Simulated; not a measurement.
# Li: from a guess to a relaxed structure, part 4 of 4

Aim: relax a trial structure of Li and see where it ends, then test the end with a random kick.

DFT PBE, scalar-relativistic, plane waves, PAW. The steps go on from the part before.

## 6. Kicked and relaxed without symmetry

Atoms are moved at random (σ = 0.1 Å a coordinate) and the cell is strained at random (σ = 1.5 % a component).

Contents of input.yaml:

```yaml
crystal:
  lattice:
    - [0.4856185553, 0.026502376, 2.9604398233]
    - [4.6656115563, -2.1603831629, 0.6939090468]
    - [4.732653948, 6.6478400811, 0.7601940733]
  atoms:
    - { symbol: Li, position: [0.6294115533, 0.4907870523, 0.1740339389] }
    - { symbol: Li, position: [0.7077802431, -0.0075928567, 0.6554550318] }
    - { symbol: Li, position: [0.3406571197, 1.0014762576, 0.3280322723] }
    - { symbol: Li, position: [0.3566028445, 0.4947030907, 0.8415099333] }
    - { symbol: Li, position: [0.9677344441, 0.0299208929, -0.0151727121] }
    - { symbol: Li, position: [0.9978137954, 0.4907055632, 0.5161415357] }
basis:
  ecutwfc: 420
kpoints:
  mp_grid: { grid: [8, 4, 4] }
hamiltonian:
  xc: pbe
scf:
  occupations: { method: gaussian, width: 0.2 }
  lower_state_search: "off"
output:
  forces: true
  stress: true
  eigenvalues: true
relax:
  adjacent_minimum: "off"
  f_tol: 0.025
  max_steps: 60
  cell: { stress_tol: 0.25 }
```

The run is started by

```
dft run input.yaml --threads 1 --pin off --max-ram 2560MiB --backend cpu --events-out ev --progress --plain --runs-dir out
```

Log:

```text
Warning: RAYON_NUM_THREADS=1 ignored (pool sized by the plan → 1); use --threads N
Engine: dft, aarch64-unknown-linux-gnu
Pseudopotentials: kind: paw
Pseudopotential: Li, paw, valence charge 3, recommended cutoff 420 eV (normal), Li.paw
Functional definition: PBE
  parameter kappa = 0.804
  parameter beta = 0.06672455060314922
  exchange = pbe_x(kappa = kappa, mu = beta*pi^2/3)
  correlation = pbe_c(beta = beta)
Crystal: 6 atoms, lattice volume = 119.046 Å³
Basis set: ecut = 420 eV, 2297 PW (Γ), exchange–correlation on 48×72×120 points (8 copies of the dense FFT grid, shifted against one another)
Bands: 15, of which v1, the nominal top of the filled ones, is band 9 counted from 1 (8 counted from 0)
Symmetry: 1 space group operations
Space group: P1 (ITA 1), of the structure as read, at distance tolerance 4.9e-5 Å
k-points: 68 of 128 (time reversal used)
Non-local potential: Li, projectors of the file, l = 0: 3, l = 1: 2, l = 2: 1
PAW form: soft (Blöchl's): semilocal exchange-correlation on the pseudo side does not see the compensation charge
PAW one-centre angular grid: Li, 110 points (default); XC on 64 Gauss nodes
Initial density: superposition of atomic densities (neutral atoms: chi_scale 0, normalization atom), corrected by the library's trained network
Initial wavefunctions: pseudopotential atomic-orbital guess
Functional: x = pbe(κ = 0.804, μ = 0.2195149727645171), c = pbe(β = 0.06672455060314922)
SCF iter   1: F=—  HF=-1228.117428 eV  |F-HF|=—  |Δ(HF+E_count)|=         —  Δρ=4.66e-4  dr2=5.12e-4  ethr=1.77e-3  ⟨swp⟩=4.0  Hψ=4476  notcnv=0
preconditioner: auto → Kerker (q_TF=auto, 1.991 Å⁻¹)  [metal: Δε(μ)=0.030 eV  Ē_g=4.015 eV  σ=0.200 eV  W_gap=0.08  n_scr=12 (ndim 8)  ℏωp=8.3 eV  f_vac=0.000  D(μ)=2.68/eV (n_scr^D=12)]
SCF iter   2: F=—  HF=-1228.117016 eV  |F-HF|=—  |Δ(HF+E_count)|=   4.12e-4  Δρ=3.20e-4  dr2=2.34e-4  ethr=2.84e-6  ⟨swp⟩=1.3  Hψ=1601  notcnv=0
SCF iter   3: F=—  HF=-1228.117035 eV  |F-HF|=—  |Δ(HF+E_count)|=   1.87e-5  Δρ=4.23e-5  dr2=3.61e-6  ethr=1.30e-6  ⟨swp⟩=1.2  Hψ=983  notcnv=0
SCF iter   4: F=—  HF=-1228.117035 eV  |F-HF|=—  |Δ(HF+E_count)|=   2.47e-7  Δρ=1.33e-5  dr2=4.22e-7  ethr=2.01e-8  ⟨swp⟩=2.4  Hψ=1355  notcnv=0
iter 5 did not close the SCF: its close was put off for the readings that it lacked (scf_convergence_deferred on its scf_iter line)
SCF iter   5: F=-1228.117035 eV  HF=-1228.117035 eV  |F-HF|=3.86e-9  |Δ(HF+E_count)|=   6.81e-8  Δρ=2.31e-6  dr2=1.22e-8  ethr=2.34e-9  ⟨swp⟩=1.3  Hψ=1031  notcnv=0
SCF iter   6: F=-1228.117035 eV  HF=-1228.117035 eV  |F-HF|=1.42e-10  |Δ(HF+E_count)|=   1.65e-9  Δρ=4.03e-7  dr2=4.46e-10  ethr=6.79e-11  ⟨swp⟩=3.4  Hψ=3399  notcnv=0
SCF 1 converged in 6 iterations: F = -1228.117035 eV  dr2 = 4.46e-10
relax step   1: F+E_penalty+E_count = -1228.11703497 eV  Δ(F+E_penalty+E_count) = +0.000e0 eV  max|allowed force component| = 1.980e-1 eV/Å  Δτ_max = 0.0000 Å  P = +0.348 GPa  Ω = 119.046 Å³  (6 SCF iters, dr2 threshold 1.00e-7 eV, accepted)
Crystal: 6 atoms, lattice volume = 120.170 Å³
Basis set: ecut = 420 eV, 2343 PW (Γ), exchange–correlation on 48×72×120 points (8 copies of the dense FFT grid, shifted against one another)
Initial density: handed on by an earlier stage of this run
Initial wavefunctions: those handed on with the density
iter 1 solved again at ethr=6.28e-4 eV; its pass at ethr=3.10e-3 eV (dr2=1.13e-1 eV) is discarded
SCF iter   1: F=—  HF=-1228.193631 eV  |F-HF|=—  |Δ(HF+E_count)|=         —  Δρ=3.77e-3  dr2=1.16e-1  ethr=6.28e-4  ⟨swp⟩=1.0  Hψ=7103  notcnv=0
preconditioner: auto → Kerker (q_TF=auto, 1.988 Å⁻¹)  [metal: Δε(μ)=0.030 eV  Ē_g=4.006 eV  σ=0.200 eV  W_gap=0.08  n_scr=12 (ndim 8)  ℏωp=8.3 eV  f_vac=0.000  D(μ)=2.56/eV (n_scr^D=12)]
SCF iter   2: F=—  HF=-1228.177856 eV  |F-HF|=—  |Δ(HF+E_count)|=   1.58e-2  Δρ=2.43e-3  dr2=4.45e-2  ethr=6.28e-4  ⟨swp⟩=1.0  Hψ=1020  notcnv=0
SCF iter   3: F=—  HF=-1228.167360 eV  |F-HF|=—  |Δ(HF+E_count)|=   1.05e-2  Δρ=2.86e-4  dr2=5.13e-4  ethr=2.47e-4  ⟨swp⟩=1.3  Hψ=1062  notcnv=0
SCF iter   4: F=—  HF=-1228.167199 eV  |F-HF|=—  |Δ(HF+E_count)|=   1.61e-4  Δρ=2.91e-5  dr2=3.09e-6  ethr=2.85e-6  ⟨swp⟩=1.7  Hψ=1116  notcnv=0
SCF iter   5: F=-1228.167199 eV  HF=-1228.167199 eV  |F-HF|=1.20e-7  |Δ(HF+E_count)|=   7.71e-7  Δρ=8.98e-6  dr2=2.88e-7  ethr=3.33e-9  ⟨swp⟩=6.0  Hψ=4541  notcnv=0
SCF 2 converged in 5 iterations: F = -1228.167199 eV  dr2 = 2.88e-7
relax step   2: F+E_penalty+E_count = -1228.16719858 eV  Δ(F+E_penalty+E_count) = -5.016e-2 eV  max|allowed force component| = 7.611e-2 eV/Å  Δτ_max = 0.1945 Å  P = +0.148 GPa  Ω = 120.170 Å³  energy of the carried Pulay correction = -7.786e-6 eV  (5 SCF iters, dr2 threshold 6.00e-7 eV, accepted)
Crystal: 6 atoms, lattice volume = 121.512 Å³
Basis set: ecut = 420 eV, 2387 PW (Γ), exchange–correlation on 48×72×120 points (8 copies of the dense FFT grid, shifted against one another)
iter 1 solved again at ethr=3.65e-5 eV; its pass at ethr=3.10e-3 eV (dr2=6.58e-3 eV) is discarded
SCF iter   1: F=—  HF=-1228.181575 eV  |F-HF|=—  |Δ(HF+E_count)|=         —  Δρ=9.65e-4  dr2=6.35e-3  ethr=3.65e-5  ⟨swp⟩=1.0  Hψ=6730  notcnv=0
preconditioner: auto → Kerker (q_TF=auto, 1.985 Å⁻¹)  [metal: Δε(μ)=0.008 eV  Ē_g=3.985 eV  σ=0.200 eV  W_gap=0.02  n_scr=12 (ndim 8)  ℏωp=8.3 eV  f_vac=0.000  D(μ)=2.31/eV (n_scr^D=10)]
SCF iter   2: F=—  HF=-1228.180643 eV  |F-HF|=—  |Δ(HF+E_count)|=   9.32e-4  Δρ=6.37e-4  dr2=2.65e-3  ethr=3.53e-5  ⟨swp⟩=1.0  Hψ=1020  notcnv=0
SCF iter   3: F=—  HF=-1228.179972 eV  |F-HF|=—  |Δ(HF+E_count)|=   6.71e-4  Δρ=5.93e-5  dr2=1.87e-5  ethr=1.47e-5  ⟨swp⟩=1.6  Hψ=1096  notcnv=0
SCF iter   4: F=—  HF=-1228.179987 eV  |F-HF|=—  |Δ(HF+E_count)|=   1.55e-5  Δρ=1.05e-5  dr2=4.47e-7  ethr=3.33e-9  ⟨swp⟩=4.9  Hψ=4949  notcnv=0
SCF iter   5: F=-1228.179987 eV  HF=-1228.179987 eV  |F-HF|=1.31e-8  |Δ(HF+E_count)|=   1.12e-7  Δρ=3.01e-6  dr2=3.01e-8  ethr=2.48e-9  ⟨swp⟩=1.7  Hψ=2935  notcnv=0
SCF 3 converged in 5 iterations: F = -1228.179987 eV  dr2 = 3.01e-8
relax step   3: F+E_penalty+E_count = -1228.17998730 eV  Δ(F+E_penalty+E_count) = -1.279e-2 eV  max|allowed force component| = 4.843e-3 eV/Å  Δτ_max = 0.0466 Å  P = -0.028 GPa  Ω = 121.512 Å³  energy of the carried Pulay correction = -1.699e-5 eV  (5 SCF iters, dr2 threshold 6.00e-7 eV, accepted)
Initial wavefunctions: pseudopotential atomic-orbital guess (no wavefunctions were taken with the density)
iter 1 solved again at ethr=2.62e-9 eV; its pass at ethr=3.10e-3 eV (dr2=4.71e-7 eV) is discarded
SCF iter   1: F=—  HF=-1228.179873 eV  |F-HF|=—  |Δ(HF+E_count)|=         —  Δρ=1.23e-4  dr2=4.23e-7  ethr=2.62e-9  ⟨swp⟩=2.6  Hψ=7163  notcnv=0
preconditioner: auto → Kerker (q_TF=auto, 1.985 Å⁻¹)  [metal: Δε(μ)=0.006 eV  Ē_g=3.984 eV  σ=0.200 eV  W_gap=0.02  n_scr=12 (ndim 8)  ℏωp=8.3 eV  f_vac=0.000  D(μ)=2.31/eV (n_scr^D=10)]
SCF iter   2: F=—  HF=-1228.179971 eV  |F-HF|=—  |Δ(HF+E_count)|=   9.77e-5  Δρ=6.22e-5  dr2=1.14e-7  ethr=2.35e-9  ⟨swp⟩=2.0  Hψ=1645  notcnv=0
SCF iter   3: F=—  HF=-1228.179996 eV  |F-HF|=—  |Δ(HF+E_count)|=   2.48e-5  Δρ=1.05e-6  dr2=1.74e-9  ethr=6.36e-10  ⟨swp⟩=2.0  Hψ=1675  notcnv=0
SCF iter   4: F=-1228.179996 eV  HF=-1228.179996 eV  |F-HF|=7.07e-11  |Δ(HF+E_count)|=  8.83e-10  Δρ=3.02e-7  dr2=1.74e-10  ethr=8.33e-12  ⟨swp⟩=3.2  Hψ=2661  notcnv=0
SCF 4 converged in 4 iterations: F = -1228.179996 eV  dr2 = 1.74e-10
relax step   4: F+E_penalty+E_count = -1228.17999557 eV  Δ(F+E_penalty+E_count) = -8.272e-6 eV  max|allowed force component| = 4.856e-3 eV/Å  Δτ_max = 0.0000 Å  P = -0.029 GPa  Ω = 121.512 Å³  stress off target by 1.69e-1 GPa  SCF on the basis re-selected at this cell (its energy is not comparable with the rows above)  (4 SCF iters)
basis re-selected at this cell: Δ(F+E_penalty+E_count) = -8.272e-6 eV, ΔP = -0.000 GPa vs the last step (what re-selecting the basis moved, of the pressure what is left beyond the Pulay correction that the steps carried, after the strain that the cell walked since its last selection, with what the two solves' SCF thresholds leave and, on support functions, any second-order correction that the steps lacked; it is no measure of the basis error at this ecutwfc). This SCF's stress stands 1.69e-1 GPa from its target on what of the cell is left free (relax.cell.stress_tol is 2.50e-1 GPa) and its largest allowed force component is 4.86e-3 eV/Å (relax.f_tol is 2.50e-2 eV/Å): within both
SCF converged after 4 iterations
Free energy (F): -1228.179996 eV
Harris-Foulkes:  -1228.179996 eV  (|F-HF|=7.07e-11)
Internal energy: -1228.133746 eV  (E = F + TS)
E sigma→0 (E₀):  -1228.156871 eV
Entropy (-TS):   -0.046250 eV (-7.708 meV/atom)
Fermi energy:    0.999801 eV
--- Per-component energies (eV) ---
  E_band       = -547.853909
  E_kinetic    = 127.213033
  E_local      = -792.913793  (includes V_loc(G=0)·N_el)
  E_nonlocal   = -199.462901
  E_hartree    = 235.444147
  E_xc         = -60.413059
  E_vxc        = -77.767709  (∫ρ·V_xc dr)
  E_paw        = -126.068898  (= ΣΔE_a)
  E_vpaw       = -75.810913  (= ΣTr[D̂ρ^β])
  E_aug_tail   = 0.000051  (compensation charges beyond the density's cutoff)
  E_ewald      = -411.932327
  E_smearing   = -0.046250  (= −TS)
  E_closure    = 0.000000  (closes the sum)
  Σ components = -1228.179996   (vs F -1228.179996, Δ=0.00e0)
--- Forces (eV/Å), atoms counted from 1 ---
  atom   1  Li    -0.00452390    -0.00215823     0.00267155
  atom   2  Li     0.00311657     0.00093432    -0.00125131
  atom   3  Li     0.00261483     0.00015629    -0.00246371
  atom   4  Li    -0.00371776    -0.00125404    -0.00162321
  atom   5  Li     0.00485637     0.00388737     0.00095968
  atom   6  Li    -0.00234612    -0.00156571     0.00170699
  max |Σ_I F_I| component: 2.04e-9 eV/Å
--- Stress (GPa, compression-positive) ---
        0.009086       0.002480       0.014811
        0.002480      -0.168828      -0.012002
        0.014811      -0.012002       0.073606
  P = ⅓ Tr σ = -0.0287 GPa (-0.287 kbar)
--- Band table (eV; the first three rows and the last of 68) ---
  k-point 0: bands = ["-45.4881", "-45.4748", "-45.4746", "-45.4688", "-45.4651", "-45.4649", "-2.5488", "-0.7321", "-0.7320", "1.1140", "2.9228", "2.9249", "4.0862", "4.2766", "4.2786"]
  k-point 1: bands = ["-45.4870", "-45.4796", "-45.4703", "-45.4684", "-45.4658", "-45.4652", "-2.4360", "-1.5287", "0.2863", "1.2396", "2.2051", "2.7277", "4.1521", "4.3983", "4.5024"]
  k-point 2: bands = ["-45.4844", "-45.4836", "-45.4678", "-45.4674", "-45.4669", "-45.4663", "-2.0970", "-2.0961", "1.4758", "1.5102", "1.6100", "1.6113", "4.3300", "4.3313", "5.5277"]
  k-point 67: bands = ["-45.4714", "-45.4696", "-45.4692", "-45.4654", "-45.4654", "-45.4631", "0.7253", "0.7302", "0.9096", "2.7223", "2.7649", "2.7674", "3.7889", "4.3316", "4.3330"]
--- Relaxed structure (3 steps of the walk, 3 accepted, 1 SCFs on fresh bases) ---
  F+E_penalty+E_count = -1228.17999557 eV   max|allowed force component| = 4.856e-3 eV/Å   (the final SCF, on the basis selected at the relaxed cell)
  cell:  # Å, volume = 121.5124 Å³
    - [0.5410810035839735, -0.013371226378520867, 3.0407389727415186]
    - [4.722965745652164, -2.1677422487579596, 0.8198942388908195]
    - [4.751249206573694, 6.546323298925066, 0.7777976784065624]
  atoms:
    - { symbol: Li, position: [0.6648633685190073, 0.5002806030705416, 0.16757685818106127] }
    - { symbol: Li, position: [0.6679225970247465, -0.00021636090272794672, 0.6658605656135123] }
    - { symbol: Li, position: [0.33489616937169286, 0.9997847681239999, 0.3325988556971697] }
    - { symbol: Li, position: [0.33337810780853494, 0.5002047415585367, 0.8341233099272733] }
    - { symbol: Li, position: [1.0001216332367726, 8.077112846169299e-5, -0.0010564981502696226] }
    - { symbol: Li, position: [0.998818124139246, 0.49986547702118816, 0.5008969086312531] }
```

Wall time 32 s (1 thread of Arm Neoverse V2, shared host); peak memory 0.38 GiB.

Relaxation path:

```csv
step,E - E(step 1) (eV/cell),largest force component (eV/Å),pressure (GPa),volume (Å³)
1,0.0000,0.1980,0.35,119.05
2,-0.0502,0.0761,0.15,120.17
3,-0.0630,0.0048,-0.03,121.51
4,-0.0630,0.0049,-0.03,121.51
```

Step 1 is the start. Step 4 repeats the geometry before it on a plane-wave basis chosen anew for that cell, so its energy need not be comparable with the rows above.

|  | before | after | change |
| --- | --- | --- | --- |
| a (Å) | 3.000 | 3.089 | +2.9 % |
| b (Å) | 5.188 | 5.261 | +1.4 % |
| c (Å) | 8.196 | 8.126 | -0.8 % |
| α (°) | 78.82 | 78.00 | -1.0 % |
| β (°) | 78.92 | 78.86 | -0.1 % |
| γ (°) | 74.11 | 71.79 | -3.1 % |
| volume (Å³/atom) | 19.84 | 20.25 | +2.1 % |
| shortest distance (Å) | 2.804 | 3.001 | +7.0 % |
| space group (0.01 Å) | P1 | P-1 | changed |

Change from the reference: -1.9 meV/atom, +0.3 % in volume. At a tolerance of 0.1 Å, which suits this loose relaxation, its space group is C2/m.

## 7. Summary of results

The summary covers parts 1 to 4. Changes of volume or cell count from the first structure of part 1.

| quantity | value |
| --- | --- |
| symmetry at the end (tolerance 0.05 Å) | space group I4/mmm (No. 139) |
| conventional cell | a = 3.078 Å, b = 3.078 Å, c = 4.263 Å, α = 90.00°, β = 90.00°, γ = 90.00° |
| volume | 20.20 Å³/atom |
| energy over the standard state | 0.00 eV/atom |
| gap on the mesh | none (metal) |

**Reading.** The symmetry goes from space group C2/m (No. 12) to space group I4/mmm (No. 139) (read at 0.05 Å; 0.001 Å gives C2/m (No. 12)), and the volume per atom grows by 5.9 % from the first guess. It is level with the element's standard state within the noise. The kick test gives no clear verdict at this accuracy.
